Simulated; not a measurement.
# GeH4OS (SMILES [OH][GeH2][SH]): single points off equilibrium

Aim: energy, forces and dipole at a structure displaced at random from a GFN2-xTB minimum, from CCSD(T) and from density functionals.

Method: single points in def2-TZVPP; program: unnamed code, Gaussian basis.

Correlated methods freeze the cores. Filled d shells of the heavier atoms are correlated.

## (1) Where the work starts

SMILES `[OH][GeH2][SH]`, 7 atoms, charge 0, spin multiplicity 1.

Atoms are counted from 1 here; the program's logs count them from 0.

Bond lengths: O1–Ge2 1.739 Å, O1–H4 0.969 Å, Ge2–S3 2.153 Å, Ge2–H5 1.555 Å, Ge2–H6 1.535 Å, S3–H7 1.353 Å. Angles: Ge2–O1–H4 121.9°, O1–Ge2–S3 102.5°, O1–Ge2–H5 105.0°, O1–Ge2–H6 110.7°, S3–Ge2–H5 112.6°, S3–Ge2–H6 116.2°, H5–Ge2–H6 109.1°, Ge2–S3–H7 94.8°.

Geometry (Å):

```
O    -1.5234   -0.6376   -0.0313
Ge   -0.0358    0.2626   -0.0659
S     1.3905   -1.1648    0.6853
H    -2.3705   -0.2363   -0.2764
H     0.1941    0.6042   -1.5654
H    -0.1737    1.5670    0.7308
H     2.4518   -0.3318    0.5802
```

## (2) CCSD(T)/def2-TZVPP

Input file run/in.yaml:

```yaml
crystal:
  periodic: [false, false, false]
  atoms:
    - {symbol: O, position_ang: [-1.523400, -0.637600, -0.031300]}
    - {symbol: Ge, position_ang: [-0.035800, 0.262600, -0.065900]}
    - {symbol: S, position_ang: [1.390500, -1.164800, 0.685300]}
    - {symbol: H, position_ang: [-2.370500, -0.236300, -0.276400]}
    - {symbol: H, position_ang: [0.194100, 0.604200, -1.565400]}
    - {symbol: H, position_ang: [-0.173700, 1.567000, 0.730800]}
    - {symbol: H, position_ang: [2.451800, -0.331800, 0.580200]}
basis:
  gaussian: {orbitals: def2-TZVPP}
correlation: {method: ccsd_t}
output: {forces: true}
```

No record of the launch command was kept for these runs.

What it wrote, cut to the lines that bear on the results:

```text
Functional definition: HF
  name "HF"
  cite "Fock, Z. Phys. 61, 126 (1930) doi:10.1007/BF01340294"
  parent pbe
[...]
1066 factors; integrals over basis functions are off by at most 9.5e-4 eV
[...]
mean field -69393.95655279 eV, -2550.1808664018 hartree, gradient 1.4e-6 eV, S^2 0.000000; 0 other end points of the search recorded, 0 dependent functions left out
15 core orbitals not correlated: weight in the atoms' cores, before any rotation towards them, 1.000 or more for the frozen orbitals, at most 0.000 for the correlated occupied ones
reference -69393.95655279 eV, -2550.1808664018 hartree; 15, 15 occupied and 147, 147 virtual orbitals, 1066 factors
second order -18.48977795 eV of doubles, -0.00000000 eV of singles
cycle   1  -18.61838363 eV  change   -1.3e-1 eV  update   9.6e-2
[...]
cycle  10  -19.21629973 eV  change    3.2e-6 eV  update   6.0e-6
perturbative correction -0.72377089 eV, -0.0265980898 hartree
[...]
working
working
Total energy: -69413.89662341 eV, -2550.9136504814 hartree
Atom 0 at    -1.523400    -0.637600    -0.031300 Å, force    -1.431768    -0.789943     0.224932 eV/Å
Atom 1 at    -0.035800     0.262600    -0.065900 Å, force    -0.266210     1.435791    -1.221375 eV/Å
Atom 2 at     1.390500    -1.164800     0.685300 Å, force     0.876313    -0.497021     0.431298 eV/Å
Atom 3 at    -2.370500    -0.236300    -0.276400 Å, force     0.788515     0.011608     0.126343 eV/Å
Atom 4 at     0.194100     0.604200    -1.565400 Å, force     0.209288     0.039772     0.302510 eV/Å
Atom 5 at    -0.173700     1.567000     0.730800 Å, force     0.137109    -0.049875     0.136499 eV/Å
Atom 6 at     2.451800    -0.331800     0.580200 Å, force    -0.313247    -0.150332    -0.000209 eV/Å
Dipole moment:    -0.022013     0.419986    -0.096979 e Å
```

It took 3.6 min on 4 threads, shared host; peak memory 2.9 GiB.

## (3) PBE0-D4/def2-TZVPP

run/in.yaml: that of step 2 with these lines changed.

```diff
@@ -12,3 +12,3 @@
   gaussian: {orbitals: def2-TZVPP}
-correlation: {method: ccsd_t}
-output: {forces: true}
+hamiltonian: {xc: pbe0, dispersion: d4}
+output: {forces: true, orbitals: {seedname: orbitals}}
```

The log in run was not kept; the run's report gives a total energy of -69455.177221 eV.

It took 3.9 s on 4 threads, shared host; peak memory 0.41 GiB.

## (4) wB97M-V/def2-TZVPP

run/in.yaml: that of step 3 with these lines changed.

```diff
@@ -12,3 +12,3 @@
   gaussian: {orbitals: def2-TZVPP}
-hamiltonian: {xc: pbe0, dispersion: d4}
-output: {forces: true, orbitals: {seedname: orbitals}}
+hamiltonian: {xc: {name: wB97M-V}}
+output: {forces: true}
```

What it wrote, cut to the lines that bear on the results:

```text
Functional definition: wB97M-V
  name "wB97M-V"
  cite "Mardirossian & Head-Gordon, J. Chem. Phys. 144, 214110 (2016) doi:10.1063/1.4952647"
  cite "Becke, J. Chem. Phys. 107, 8554 (1997) doi:10.1063/1.475007"
  cite "Vydrov & Van Voorhis, J. Chem. Phys. 133, 244103 (2010) doi:10.1063/1.3521275"
  # Of w^i u^j: cxij and so on, Table III.
[...]
  gx(w, u) = 1 - cx + cx01*u + cx10*w
  gss(w, u) = css00 + css04*u^4 + css10*w + css20*w^2 + css43*w^4*u^3
  gos(w, u) = cos00 + cos10*w + (cos20 + cos21*u)*w^2 + (cos60 + cos61*u)*w^6
[...]
      + integral(e_c_pw_mod_opposite_spin*gos(b97_w_opposite, b97_u_opposite)) + vv10(b, c)
1064 factors; their error is unknown
216 factors; integrals over basis functions are off by at most 1.1e-5 eV
[...]
mean field -69463.60388849 eV, -2552.7403587801 hartree, gradient 1.1e-5 eV, S^2 0.000000; 0 other end points of the search recorded, 0 dependent functions left out
[...]
reference -69463.60393031 eV, -2552.7403603169 hartree; 30, 30 occupied and 147, 147 virtual orbitals, 1064 factors
Total energy: -69463.60393031 eV, -2552.7403603169 hartree
Atom 0 at    -1.523400    -0.637600    -0.031300 Å, force    -1.465219    -0.736273     0.197507 eV/Å
Atom 1 at    -0.035800     0.262600    -0.065900 Å, force    -0.130688     1.403900    -1.177814 eV/Å
Atom 2 at     1.390500    -1.164800     0.685300 Å, force     0.819375    -0.452798     0.402833 eV/Å
Atom 3 at    -2.370500    -0.236300    -0.276400 Å, force     0.764775    -0.040359     0.137814 eV/Å
Atom 4 at     0.194100     0.604200    -1.565400 Å, force     0.198467     0.023666     0.291597 eV/Å
Atom 5 at    -0.173700     1.567000     0.730800 Å, force     0.126125    -0.049473     0.148452 eV/Å
Atom 6 at     2.451800    -0.331800     0.580200 Å, force    -0.312835    -0.148662    -0.000389 eV/Å
Dipole moment:    -0.028092     0.423723    -0.099059 e Å
```

Run time: 8.5 s. Hardware: 4 threads, shared host; peak memory 0.52 GiB.

## (5) r2SCAN-D4/def2-TZVPP

run/in.yaml: that of step 4 with these lines changed.

```diff
@@ -12,3 +12,3 @@
   gaussian: {orbitals: def2-TZVPP}
-hamiltonian: {xc: {name: wB97M-V}}
+hamiltonian: {xc: r2scan, dispersion: d4}
 output: {forces: true}
```

The log in run was not kept; the run's report gives a total energy of -69466.246179 eV.

Run time: 3.1 s. Hardware: 4 threads, shared host; peak memory 0.22 GiB.

## (6) PBE-D4/def2-TZVPP

run/in.yaml: that of step 5 with these lines changed.

```diff
@@ -12,3 +12,3 @@
   gaussian: {orbitals: def2-TZVPP}
-hamiltonian: {xc: r2scan, dispersion: d4}
+hamiltonian: {xc: pbe, dispersion: d4}
 output: {forces: true}
```

The log in run was not kept; the run's report gives a total energy of -69452.733254 eV.

It took 1.4 s on 4 threads, shared host; peak memory 0.21 GiB.

## (7) LC-wPBE/def2-TZVPP

run/in.yaml: that of step 6 with these lines changed.

```diff
@@ -12,3 +12,3 @@
   gaussian: {orbitals: def2-TZVPP}
-hamiltonian: {xc: pbe, dispersion: d4}
+hamiltonian: {xc: {name: LC-wPBE}}
 output: {forces: true}
```

What it wrote, cut to the lines that bear on the results:

```text
Functional definition: LC-wPBE
  name "LC-wPBE"
  cite "Vydrov & Scuseria, J. Chem. Phys. 125, 234109 (2006) doi:10.1063/1.2409292"
  cite "Heyd & Scuseria, J. Chem. Phys. 120, 7274 (2004) doi:10.1063/1.1668634"
  cite "Ernzerhof & Perdew, J. Chem. Phys. 109, 3313 (1998) doi:10.1063/1.476928"
  cite "Perdew, Burke & Ernzerhof, Phys. Rev. Lett. 77, 3865 (1996) doi:10.1103/PhysRevLett.77.3865"
[... 1 set-up line as earlier in the session ...]
[...]
1029 factors; their error is unknown
296 factors; integrals over basis functions are off by at most 2.3e-5 eV
[...]
mean field -69456.63585424 eV, -2552.4842882445 hartree, gradient 5.8e-5 eV, S^2 0.000000; 0 other end points of the search recorded, 0 dependent functions left out
[...]
reference -69456.63585424 eV, -2552.4842882447 hartree; 30, 30 occupied and 147, 147 virtual orbitals, 1029 factors
Total energy: -69456.63585424 eV, -2552.4842882447 hartree
Atom 0 at    -1.523400    -0.637600    -0.031300 Å, force    -1.306118    -0.519392     0.165244 eV/Å
Atom 1 at    -0.035800     0.262600    -0.065900 Å, force    -0.185011     1.085609    -1.104678 eV/Å
Atom 2 at     1.390500    -1.164800     0.685300 Å, force     0.709624    -0.131385     0.274651 eV/Å
Atom 3 at    -2.370500    -0.236300    -0.276400 Å, force     0.813115    -0.082252     0.156188 eV/Å
Atom 4 at     0.194100     0.604200    -1.565400 Å, force     0.199426     0.001178     0.379408 eV/Å
Atom 5 at    -0.173700     1.567000     0.730800 Å, force     0.143099    -0.128285     0.114226 eV/Å
Atom 6 at     2.451800    -0.331800     0.580200 Å, force    -0.374135    -0.225473     0.014960 eV/Å
Dipole moment:    -0.027136     0.459676    -0.111502 e Å
```

Run time: 2.2 s. Hardware: 4 threads, shared host; peak memory 0.26 GiB.

## (8) HSE06-D4/def2-TZVPP

run/in.yaml: that of step 7 with these lines changed.

```diff
@@ -12,3 +12,3 @@
   gaussian: {orbitals: def2-TZVPP}
-hamiltonian: {xc: {name: LC-wPBE}}
+hamiltonian: {xc: hse06, dispersion: d4}
 output: {forces: true}
```

The log in run was not kept; the run's report gives a total energy of -69454.885238 eV.

Run time: 3.4 s. Hardware: 4 threads, shared host; peak memory 0.43 GiB.

## (9) Side by side

```tsv
method	RMS force component (eV/Å)	RMS error against CCSD(T) (eV/Å)	angle to CCSD(T) forces (°)	dipole (D)
CCSD(T)	0.636	reference	reference	2.07
PBE0-D4	0.591	0.076	5.8	2.10
wB97M-V	0.618	0.042	3.5	2.09
r2SCAN-D4	0.589	0.066	4.3	2.06
PBE-D4	0.660	0.227	20.1	1.95
LC-wPBE	0.541	0.147	11.1	2.28
HSE06-D4	0.592	0.076	5.8	2.10
```

Energy less the free neutral atoms in their ground states at the same level (atoms from separate runs):

Differences are taken before rounding.

```tsv
method	rung	energy less atoms (kJ/mol)	from CCSD(T) (kJ/mol)
PBE-D4	GGA	-2081.0	-46.8
r2SCAN-D4	meta-GGA	-2079.6	-45.5
PBE0-D4	hybrid	-2045.4	-11.2
HSE06-D4	screened hybrid	-2046.3	-12.1
LC-wPBE	range-separated hybrid	-2042.0	-7.8
wB97M-V	range-separated hybrid	-2074.5	-40.3
Hartree-Fock	wavefunction	-1425.6	+608.5
MP2	wavefunction	-2053.5	-19.4
CCSD	wavefunction	-2000.9	+33.3
CCSD(T)	wavefunction	-2034.1	0
```

What each level took, beside its miss in the forces (shared host):

```tsv
method	time	RMS force error (eV/Å)
CCSD(T)	3.6 min	0
PBE0-D4	3.9 s	0.076
wB97M-V	8.5 s	0.042
r2SCAN-D4	3.1 s	0.066
PBE-D4	1.4 s	0.227
LC-wPBE	2.2 s	0.147
HSE06-D4	3.4 s	0.076
```

## (10) What came out

```
                                  quantity                                                                                            value
energy less free atoms, CCSD(T)/def2-TZVPP                                                                                   -2034.1 kJ/mol
                       RMS force component                                                             0.541 to 0.660 eV/Å over the methods
                           RMS force error  PBE0-D4 0.076, wB97M-V 0.042, r2SCAN-D4 0.066, PBE-D4 0.227, LC-wPBE 0.147, HSE06-D4 0.076 eV/Å
                    HOMO and LUMO, PBE0-D4                                                                               -7.47 and -0.12 eV
                             T1 diagnostic                                                                                            0.011
```

**Reading.** Against CCSD(T) the functionals' energies less atoms differ by -46.8 to -7.8 kJ/mol, PBE-D4 by -46.8 kJ/mol. A larger basis would deepen the CCSD(T) value, while the functionals are nearly converged already, so the order here is not reliable. For forces wB97M-V does best and PBE-D4 worst. Frozen-core CCSD(T) forces in triple zeta carry basis errors of their own, and this is one geometry, so small gaps rank nothing.
